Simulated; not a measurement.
# TiO2: interstitial F

Aim: put interstitial F into a supercell of TiO2, relax it, and see where its spin, its levels and any extra charge sit.

Program: an electronic-structure code. Level of theory: DFT PBE, scalar-relativistic, plane waves, PAW. These are calculated values, not measurements.

## Step 1: The structure to begin with

It takes space group C2/m (No. 12, monoclinic). The conventional cell has a = 12.307 Å, b = 3.767 Å, c = 6.616 Å, α = 90.00°, β = 106.95°, γ = 90.00°. Ti (site symmetry m) has 5 O at 1.78 to 2.03 Å as nearest neighbours. Around Ti (site symmetry m) lie 6 O at 1.86 to 2.16 Å. O (site symmetry m) is surrounded by 3 Ti at 1.86 to 2.16 Å. O (site symmetry m) is surrounded by 3 Ti at 1.94 to 2.03 Å. Around O (site symmetry m) lie 2 Ti at 1.78 to 1.87 Å. Around O (site symmetry m) lie 3 Ti at 1.96 to 2.16 Å.

Coordinates:

```cif
data_structure
_symmetry_space_group_name_H-M 'C2/m'
_symmetry_Int_Tables_number 12
_cell_length_a 12.3072
_cell_length_b 3.7669
_cell_length_c 6.6162
_cell_angle_alpha 90.000
_cell_angle_beta 106.945
_cell_angle_gamma 90.000
_cell_volume 293.41
loop_
_atom_site_label
_atom_site_type_symbol
_atom_site_symmetry_multiplicity
_atom_site_Wyckoff_symbol
_atom_site_fract_x
_atom_site_fract_y
_atom_site_fract_z
_atom_site_occupancy
Ti1 Ti 4 i 0.80471 0.00000 0.71624 1
Ti2 Ti 4 i 0.59993 0.50000 0.71040 1
O1 O 4 i 0.55835 0.50000 0.36998 1
O2 O 4 i 0.63807 0.00000 0.70660 1
O3 O 4 i 0.63281 0.50000 0.00471 1
O4 O 4 i 0.73651 0.00000 0.34750 1
```

The runs take a perfect supercell of 48 atoms; the defect goes to fractional position (0.667, 0.000, 0.083).

## Step 2: The perfect supercell

input.yaml

```yaml
crystal:
  lattice:
    - [0.0, -7.533873, 0.0]
    - [-4.225251, -1.883468, -6.328967]
    - [8.081903, -1.883468, -6.328967]
  atoms:
    - { symbol: Ti, position: [0.17906, 0.837166, 0.446595] }
    - { symbol: Ti, position: [0.67906, 0.837166, 0.446595] }
    - { symbol: Ti, position: [0.42906, 0.337166, 0.946595] }
    - { symbol: Ti, position: [0.92906, 0.337166, 0.946595] }
    - { symbol: Ti, position: [0.1776, 0.544871, 0.74473] }
    - { symbol: Ti, position: [0.4276, 0.044871, 0.24473] }
    - { symbol: Ti, position: [0.6776, 0.544871, 0.74473] }
    - { symbol: Ti, position: [0.9276, 0.044871, 0.24473] }
    - { symbol: Ti, position: [0.07094, 0.662834, 0.053405] }
    - { symbol: Ti, position: [0.570941, 0.662832, 0.053405] }
    - { symbol: Ti, position: [0.32094, 0.162834, 0.553405] }
    - { symbol: Ti, position: [0.82094, 0.162834, 0.553405] }
    - { symbol: Ti, position: [0.0724, 0.955129, 0.75527] }
    - { symbol: Ti, position: [0.3224, 0.455129, 0.25527] }
    - { symbol: Ti, position: [0.5724, 0.955129, 0.75527] }
    - { symbol: Ti, position: [0.8224, 0.455129, 0.25527] }
    - { symbol: O, position: [0.092495, 0.756657, 0.873363] }
    - { symbol: O, position: [0.342495, 0.256657, 0.373363] }
    - { symbol: O, position: [0.592495, 0.756657, 0.873363] }
    - { symbol: O, position: [0.842495, 0.256657, 0.373363] }
    - { symbol: O, position: [0.176651, 0.008628, 0.284768] }
    - { symbol: O, position: [0.676651, 0.008629, 0.284768] }
    - { symbol: O, position: [0.426651, 0.508629, 0.784768] }
    - { symbol: O, position: [0.926651, 0.508629, 0.784767] }
    - { symbol: O, position: [0.001177, 0.864835, 0.130457] }
    - { symbol: O, position: [0.501177, 0.864834, 0.130457] }
    - { symbol: O, position: [0.251177, 0.364834, 0.630457] }
    - { symbol: O, position: [0.751177, 0.364834, 0.630457] }
    - { symbol: O, position: [0.157505, 0.743343, 0.626637] }
    - { symbol: O, position: [0.407505, 0.243342, 0.126637] }
    - { symbol: O, position: [0.657505, 0.743342, 0.626637] }
    - { symbol: O, position: [0.907505, 0.243342, 0.126637] }
    - { symbol: O, position: [0.086875, 0.089738, 0.562762] }
    - { symbol: O, position: [0.336875, 0.589738, 0.062762] }
    - { symbol: O, position: [0.586875, 0.089738, 0.562762] }
    - { symbol: O, position: [0.836875, 0.589739, 0.062761] }
    - { symbol: O, position: [0.248823, 0.635165, 0.369543] }
    - { symbol: O, position: [0.748823, 0.635166, 0.369543] }
    - { symbol: O, position: [0.498823, 0.135165, 0.869543] }
    - { symbol: O, position: [0.998823, 0.135165, 0.869543] }
    - { symbol: O, position: [0.163125, 0.410261, 0.937239] }
    - { symbol: O, position: [0.413125, 0.910261, 0.437239] }
    - { symbol: O, position: [0.663125, 0.410261, 0.937239] }
    - { symbol: O, position: [0.913125, 0.910261, 0.437239] }
    - { symbol: O, position: [0.073349, 0.491372, 0.215232] }
    - { symbol: O, position: [0.573349, 0.491371, 0.215232] }
    - { symbol: O, position: [0.323349, 0.991371, 0.715232] }
    - { symbol: O, position: [0.823349, 0.991371, 0.715233] }
basis:
  ecutwfc: 420
  fft_grid_basis: typed
kpoints:
  mp_grid: { grid: [2, 2, 1] }
hamiltonian:
  xc: pbe
  pseudopotentials: { kind: paw }
scf:
  occupations: { method: gaussian, width: 0.05 }
output:
  forces: true
  stress: false
  eigenvalues: true
  bader: false
  write_density: true
  volumetric_format: npy
```

Launch:

```bash
> dft run input.yaml --threads 4 --pin off --max-ram 10240MiB --backend cpu --events-out ev --progress --plain --runs-dir out
```

The program printed, cut to the lines that bear on the results:

```text
Warning: the atoms were moved onto the symmetric positions of the space group found under crystal.symmetry.tolerance 1.0e-5 (fractional; no operation is sought that the atoms, as they stand in a round, miss by more than twice it, and no atom is moved by as much as it), and the run uses [...]
Warning: RAYON_NUM_THREADS=4 ignored (pool sized by the plan → 4); use --threads N
[...]
Pseudopotentials: kind: paw
Pseudopotential: Ti, paw, valence charge 12, recommended cutoff 420 eV (normal), Ti.paw
Pseudopotential: O, paw, valence charge 6, recommended cutoff 420 eV (normal), O.paw
Functional definition: PBE
[...]
Crystal: 48 atoms, lattice volume = 586.825 Å³
Basis set: ecut = 420 eV, 11453 PW (Γ), exchange–correlation on 108×108×144 points (8 copies of the dense FFT grid, shifted against one another)
[...]
k-points: 4
[...]
SCF iter   1: F=—  HF=-58220.289552 eV  |F-HF|=—  |Δ(HF+E_count)|=         —  Δρ=4.85e-3  dr2=1.22e-1  ethr=1.77e-3  ⟨swp⟩=5.0  Hψ=3608  notcnv=0  defer=16
[...]
SCF iter  11: F=-58220.280924 eV  HF=-58220.280924 eV  |F-HF|=8.25e-9  |Δ(HF+E_count)|=   6.62e-8  Δρ=2.67e-6  dr2=4.89e-8  ethr=2.60e-11  ⟨swp⟩=9.2  Hψ=3381  notcnv=0
[...]
SCF converged after 11 iterations
Free energy (F): -58220.280924 eV
[...]
E sigma→0 (E₀):  -58220.280924 eV
Fermi energy:    7.523029 eV
[...]
--- Forces (eV/Å), atoms counted from 1 ---
  atom   1  Ti     0.04837195    -0.00816123     0.18209426
  atom   2  Ti     0.04837195    -0.00816123     0.18209426
  atom   3  Ti     0.04837195    -0.00816123     0.18209426
  atom   4  Ti     0.04837195    -0.00816123     0.18209426
  atom   5  Ti    -0.01313677     0.01270152     0.06587434
  atom   6  Ti    -0.01313677     0.01270152     0.06587434
  atom   7  Ti    -0.01313677     0.01270152     0.06587434
  atom   8  Ti    -0.01313677     0.01270152     0.06587434
[...]
--- Band table (eV) ---
[...]
```

It took 25 s on 4 threads of Arm Neoverse N1, shared host; peak memory 2.6 GiB.

## Step 3: Relaxing the defect cell


input.yaml

```yaml
crystal:
  lattice:
    - [0.0, -7.533873, 0.0]
    - [-4.225251, -1.883468, -6.328967]
    - [8.081903, -1.883468, -6.328967]
  atoms:
    - { symbol: Ti, position: [0.17906, 0.837166, 0.446595] }
    - { symbol: Ti, position: [0.67906, 0.837166, 0.446595] }
    - { symbol: Ti, position: [0.4277078245, 0.3400557581, 0.9486702281] }
    - { symbol: Ti, position: [0.92906, 0.337166, 0.946595] }
    - { symbol: Ti, position: [0.1776, 0.544871, 0.74473] }
    - { symbol: Ti, position: [0.4298214453, 0.0451239003, 0.2419319394], spin: 0.5 }
    - { symbol: Ti, position: [0.6776, 0.544871, 0.74473] }
    - { symbol: Ti, position: [0.9213712457, 0.048297415, 0.245634693] }
    - { symbol: Ti, position: [0.07094, 0.662834, 0.053405] }
    - { symbol: Ti, position: [0.5756589097, 0.6680199531, 0.0510613191] }
    - { symbol: Ti, position: [0.32094, 0.162834, 0.553405] }
    - { symbol: Ti, position: [0.82094, 0.162834, 0.553405] }
    - { symbol: Ti, position: [0.0724, 0.955129, 0.75527] }
    - { symbol: Ti, position: [0.3224, 0.455129, 0.25527] }
    - { symbol: Ti, position: [0.5724, 0.955129, 0.75527] }
    - { symbol: Ti, position: [0.8224, 0.455129, 0.25527] }
    - { symbol: O, position: [0.092495, 0.756657, 0.873363] }
    - { symbol: O, position: [0.342495, 0.256657, 0.373363] }
    - { symbol: O, position: [0.592495, 0.756657, 0.873363] }
    - { symbol: O, position: [0.842495, 0.256657, 0.373363] }
    - { symbol: O, position: [0.176651, 0.008628, 0.284768] }
    - { symbol: O, position: [0.6782552457, 0.0079202542, 0.2813449512], spin: 0.5 }
    - { symbol: O, position: [0.426651, 0.508629, 0.784768] }
    - { symbol: O, position: [0.926651, 0.508629, 0.784767] }
    - { symbol: O, position: [-0.0034914288, 0.8657655251, 0.1316543128] }
    - { symbol: O, position: [0.5014009051, 0.8669922249, 0.1336368494], spin: 0.5 }
    - { symbol: O, position: [0.251177, 0.364834, 0.630457] }
    - { symbol: O, position: [0.751177, 0.364834, 0.630457] }
    - { symbol: O, position: [0.157505, 0.743343, 0.626637] }
    - { symbol: O, position: [0.4080950792, 0.2403301146, 0.1342992005] }
    - { symbol: O, position: [0.657505, 0.743342, 0.626637] }
    - { symbol: O, position: [0.9050785064, 0.2372740685, 0.1286218728] }
    - { symbol: O, position: [0.086875, 0.089738, 0.562762] }
    - { symbol: O, position: [0.336875, 0.589738, 0.062762] }
    - { symbol: O, position: [0.586875, 0.089738, 0.562762] }
    - { symbol: O, position: [0.8315470365, 0.5977585264, 0.0628183063] }
    - { symbol: O, position: [0.248823, 0.635165, 0.369543] }
    - { symbol: O, position: [0.748823, 0.635166, 0.369543] }
    - { symbol: O, position: [0.4968500885, 0.1339458599, 0.8673565146] }
    - { symbol: O, position: [0.998823, 0.135165, 0.869543] }
    - { symbol: O, position: [0.163125, 0.410261, 0.937239] }
    - { symbol: O, position: [0.413125, 0.910261, 0.437239] }
    - { symbol: O, position: [0.663125, 0.410261, 0.937239] }
    - { symbol: O, position: [0.913125, 0.910261, 0.437239] }
    - { symbol: O, position: [0.073349, 0.491372, 0.215232] }
    - { symbol: O, position: [0.573349, 0.491371, 0.215232] }
    - { symbol: O, position: [0.323349, 0.991371, 0.715232] }
    - { symbol: O, position: [0.823349, 0.991371, 0.715233] }
    - { symbol: F, position: [0.661607002, -0.0016817787, 0.086545915], spin: 0.5 }
magnetization:
  spin_polarized: true
basis:
  ecutwfc: 420
  fft_grid_basis: typed
kpoints:
  mp_grid: { grid: [2, 2, 1] }
hamiltonian:
  xc: pbe
  pseudopotentials: { kind: paw }
scf:
  occupations: { method: gaussian, width: 0.05 }
output:
  forces: true
  stress: false
  eigenvalues: false
  bader: false
  write_density: false
  volumetric_format: npy
  populations: true
relax:
  adjacent_minimum: "off"
  max_steps: 30
  f_tol: 0.05
```

Launch:

```bash
> dft run input.yaml --threads 4 --pin off --max-ram 10240MiB --backend cpu --events-out ev --progress --plain --runs-dir out
```

The program printed:

```text
settings of this run that can trade accuracy for cost: output.eigenvalues: false. Do not mix this run's numbers with those of runs without the same settings; the input reference describes each key
Warning: RAYON_NUM_THREADS=4 ignored (pool sized by the plan → 4); use --threads N
Engine: dft, aarch64-unknown-linux-gnu
[... 3 set-up lines as earlier in the session ...]
Pseudopotential: F, paw, valence charge 7, recommended cutoff 420 eV (normal), F.paw
[... 1 set-up line as earlier in the session ...]
  parameter kappa = 0.804
  parameter beta = 0.06672455060314922
  exchange = pbe_x(kappa = kappa, mu = beta*pi^2/3)
  correlation = pbe_c(beta = beta)
Crystal: 49 atoms, lattice volume = 586.825 Å³
Basis set: ecut = 420 eV, 11453 PW (Γ), exchange–correlation on 108×108×144 points (8 copies of the dense FFT grid, shifted against one another)
Bands: 246, of which v1, the nominal top of the filled ones, is band 196 counted from 1 (195 counted from 0)
Symmetry: 1 space group operations
Space group: P1 (ITA 1), of the structure as read, at distance tolerance 8.4e-5 Å
Magnetic group: BNS 1.1 (UNI 1), of the structure as read, at distance tolerance 8.4e-5 Å
k-points: 4
Non-local potential: Ti, projectors of the file, l = 0: 3, l = 1: 2, l = 2: 3, l = 3: 1
Non-local potential: O, projectors of the file, l = 0: 2, l = 1: 2, l = 2: 1
Non-local potential: F, projectors of the file, l = 0: 2, l = 1: 2, l = 2: 1
PAW form: soft (Blöchl's): semilocal exchange-correlation on the pseudo side does not see the compensation charge
PAW one-centre angular grid: Ti, 590 points (default); XC on 64 Gauss nodes
PAW one-centre angular grid: O, 110 points (default); XC on 64 Gauss nodes
PAW one-centre angular grid: F, 110 points (default); XC on 64 Gauss nodes
Initial density: superposition of atomic densities (chi_scale 0.1, normalization cell, long waves kept (reshape's long-wave potential 0.57 eV rms))
Starting moments: Σ|m| = 2 μB on 4 of 49 sites
Initial wavefunctions: pseudopotential atomic-orbital guess
Functional: x = pbe(κ = 0.804, μ = 0.2195149727645171), c = pbe(β = 0.06672455060314922)
SCF iter   1: F=—  HF=-58976.868536 eV  |F-HF|=—  |Δ(HF+E_count)|=         —  Δρ=1.00e-1 (↑1.00e-1 ↓8.62e-2)  dr2=3.92e2  dr2_m=5.59e-1  M=0.604 μB ∫|m|=0.937 μB  β_m=0.30  ethr=3.10e-3  ⟨swp⟩=6.0  Hψ=7379  notcnv=0  defer=21
Mixer restart at iter 1: flushing history
preconditioner: auto → Kerker (q_TF=auto, 2.550 Å⁻¹)  [metal: Δε(μ)=0.016 eV  Ē_g=9.664 eV  σ=0.050 eV  W_gap=0.17  n_scr=158 (ndim 8)  ℏωp=24.9 eV  f_vac=0.038  D(μ)=38.47/eV (n_scr^D=416)]
spin=Collinear: Kerker preconditioning applied to the charge; magnetization (m = ρ↑ − ρ↓) channel mixes plain (no charge-response kernel on spin).
SCF iter   2: F=—  HF=-59021.930600 eV  |F-HF|=—  |Δ(HF+E_count)|=    4.51e1  Δρ=3.08e-2 (↑3.08e-2 ↓2.96e-2)  dr2=3.96e1  dr2_m=3.00e-1  M=0.772 μB ∫|m|=1.099 μB  β_m=0.32  ethr=3.10e-3  ⟨swp⟩=3.9  Hψ=4694  notcnv=0  defer=264
SCF iter   3: F=—  HF=-59019.510009 eV  |F-HF|=—  |Δ(HF+E_count)|=    2.42e0  Δρ=2.21e-2 (↑2.20e-2 ↓2.21e-2)  dr2=1.78e1  dr2_m=2.92e-1  M=0.917 μB ∫|m|=1.232 μB  β_m=0.50  ethr=3.10e-3  ⟨swp⟩=2.2  Hψ=2355  notcnv=0  defer=319
SCF iter   4: F=—  HF=-59023.423799 eV  |F-HF|=—  |Δ(HF+E_count)|=    3.91e0  Δρ=1.12e-2 (↑1.12e-2 ↓1.11e-2)  dr2=5.21e0  dr2_m=8.50e-2  M=1.000 μB ∫|m|=1.151 μB  β_m=0.55  ethr=3.10e-3  ⟨swp⟩=2.2  Hψ=3387  notcnv=0  defer=335
SCF iter   5: F=—  HF=-59024.019026 eV  |F-HF|=—  |Δ(HF+E_count)|=   5.95e-1  Δρ=6.60e-3 (↑6.50e-3 ↓6.60e-3)  dr2=1.78e0  dr2_m=3.35e-2  M=1.000 μB ∫|m|=1.108 μB  β_m=0.59  ethr=1.33e-3  ⟨swp⟩=2.6  Hψ=3094  notcnv=0  defer=335
SCF iter   6: F=—  HF=-59023.831922 eV  |F-HF|=—  |Δ(HF+E_count)|=   1.87e-1  Δρ=4.46e-3 (↑4.29e-3 ↓4.46e-3)  dr2=9.64e-1  dr2_m=2.46e-2  M=1.000 μB ∫|m|=1.097 μB  β_m=0.73  ethr=4.56e-4  ⟨swp⟩=2.0  Hψ=3125  notcnv=0  defer=347
[... 118 lines left out ...]
    - { symbol: O, position: [0.8457739710256537, 0.25998096044990016, 0.3751154154552912] }
    - { symbol: O, position: [0.18120758803642256, 0.013895035392636423, 0.28733928463422354] }
    - { symbol: O, position: [0.6796656309919271, 0.01491143207171422, 0.2955180942289436] }
    - { symbol: O, position: [0.42508906079012826, 0.5114884735259961, 0.7852513129356603] }
    - { symbol: O, position: [0.9249139985840964, 0.5086853774374089, 0.7855408592802926] }
    - { symbol: O, position: [0.008569165680285984, 0.8646579711674283, 0.13554226917527523] }
    - { symbol: O, position: [0.4558022482265923, 0.837816023088391, 0.15225280429214624] }
    - { symbol: O, position: [0.2516707217896208, 0.36495135740029777, 0.6299278525586749] }
    - { symbol: O, position: [0.7504929089752327, 0.3652152984839005, 0.6322670215822952] }
    - { symbol: O, position: [0.15786378143644358, 0.7434924714812853, 0.6268376725928027] }
    - { symbol: O, position: [0.3920430715128049, 0.25195500929816833, 0.12627959935464173] }
    - { symbol: O, position: [0.6609259054153365, 0.7436631657371043, 0.6283243595124763] }
    - { symbol: O, position: [0.9124643955943279, 0.24396405775252897, 0.12686706969102735] }
    - { symbol: O, position: [0.08822373872680003, 0.09214619147434983, 0.5635274933596454] }
    - { symbol: O, position: [0.3345964922407272, 0.5896537029992308, 0.06154717104808774] }
    - { symbol: O, position: [0.5887946895296297, 0.090526530995578, 0.5646343028455902] }
    - { symbol: O, position: [0.8325012560706441, 0.5959847681855845, 0.06540408379724907] }
    - { symbol: O, position: [0.2523335375337426, 0.6348792390052492, 0.369183550435076] }
    - { symbol: O, position: [0.7453791163410377, 0.6377147258392325, 0.3681929307726272] }
    - { symbol: O, position: [0.4920099936861799, 0.14462274818165854, 0.8604313974288311] }
    - { symbol: O, position: [1.0006563504662531, 0.1363341192432891, 0.8678082836855405] }
    - { symbol: O, position: [0.1605924758068405, 0.41136494810455937, 0.9360229330617295] }
    - { symbol: O, position: [0.4178843965420853, 0.9086888611695141, 0.43875571100412514] }
    - { symbol: O, position: [0.6605509581305433, 0.41378165425079144, 0.940483983884648] }
    - { symbol: O, position: [0.9191065612609417, 0.9097945681940307, 0.43779457542404926] }
    - { symbol: O, position: [0.07034872791381716, 0.4964357303538597, 0.216238330426816] }
    - { symbol: O, position: [0.5748176130608413, 0.4831562112559199, 0.2129756910558936] }
    - { symbol: O, position: [0.3248639079848064, 0.9903889265231349, 0.7136883988200154] }
    - { symbol: O, position: [0.8243202247927478, 0.9930530119664899, 0.7162453910238] }
    - { symbol: F, position: [0.6437557397741792, -0.016734425472514525, 0.0708036676727418] }
--- Löwdin populations: 49 sites ---
  site symbol       q [e]    m [muB]
     0     Ti     10.6532    -0.0006
     1     Ti     10.6579    -0.0004
     2     Ti     10.6549    -0.0006
     3     Ti     10.6582    -0.0006
     4     Ti     10.6391    -0.0003
     5     Ti     10.6121    -0.0317
     6     Ti     10.6453    -0.0004
     7     Ti     10.6391    -0.0013
     8     Ti     10.6517    -0.0025
     9     Ti     10.6380    -0.0219
    10     Ti     10.6483    -0.0001
    11     Ti     10.6521     0.0001
    12     Ti     10.6383    -0.0002
    13     Ti     10.6396    -0.0017
    14     Ti     10.6347    -0.0002
    15     Ti     10.6427    -0.0008
    16      O      6.6411     0.0002
    17      O      6.6295     0.0009
    18      O      6.6372     0.0024
    19      O      6.6392     0.0023
    20      O      6.6354     0.0503
    21      O      6.6285     0.0012
    22      O      6.6556     0.0008
    23      O      6.6587     0.0002
    24      O      6.5270     0.0053
    25      O      6.4012     0.5985
    26      O      6.5448     0.0003
    27      O      6.5390     0.0001
    28      O      6.6429     0.0007
    29      O      6.6232     0.0037
    30      O      6.6409     0.0004
    31      O      6.6454     0.0024
    32      O      6.7012     0.0005
    33      O      6.6864     0.0325
    34      O      6.7013     0.0004
    35      O      6.6947     0.0026
    36      O      6.5466     0.0031
    37      O      6.5462     0.0010
    38      O      6.5218     0.0041
    39      O      6.5328     0.0015
    40      O      6.6948     0.0026
    41      O      6.6999     0.0020
    42      O      6.7108     0.0016
    43      O      6.7130     0.0009
    44      O      6.6517     0.0007
    45      O      6.6514     0.0149
    46      O      6.6504     0.0011
    47      O      6.6509     0.0004
    48      F      7.3683     0.3272
  spilling = 0.003282 (of n_electrons = 391.000000)
settings of this run that can trade accuracy for cost: output.eigenvalues: false. Do not mix this run's numbers with those of runs without the same settings; the input reference describes each key
```

Wall time 8.4 min (4 threads of Arm Neoverse N1, shared host); peak memory 3.1 GiB.

| step | energy from step 1 (eV) | largest force component (eV/Å) |
| --- | --- | --- |
| 1 | 0.000 | 3.011 |
| 2 | -1.170 | 1.318 |
| 3 | -1.463 | 0.811 |
| 4 | -1.528 | 0.300 |
| 5 | -1.532 | 0.483 |
| 6 | -1.565 | 0.109 |
| 7 | -1.567 | 0.055 |
| 8 | -1.568 | 0.023 |

(Part 1 of 3 ends here.)
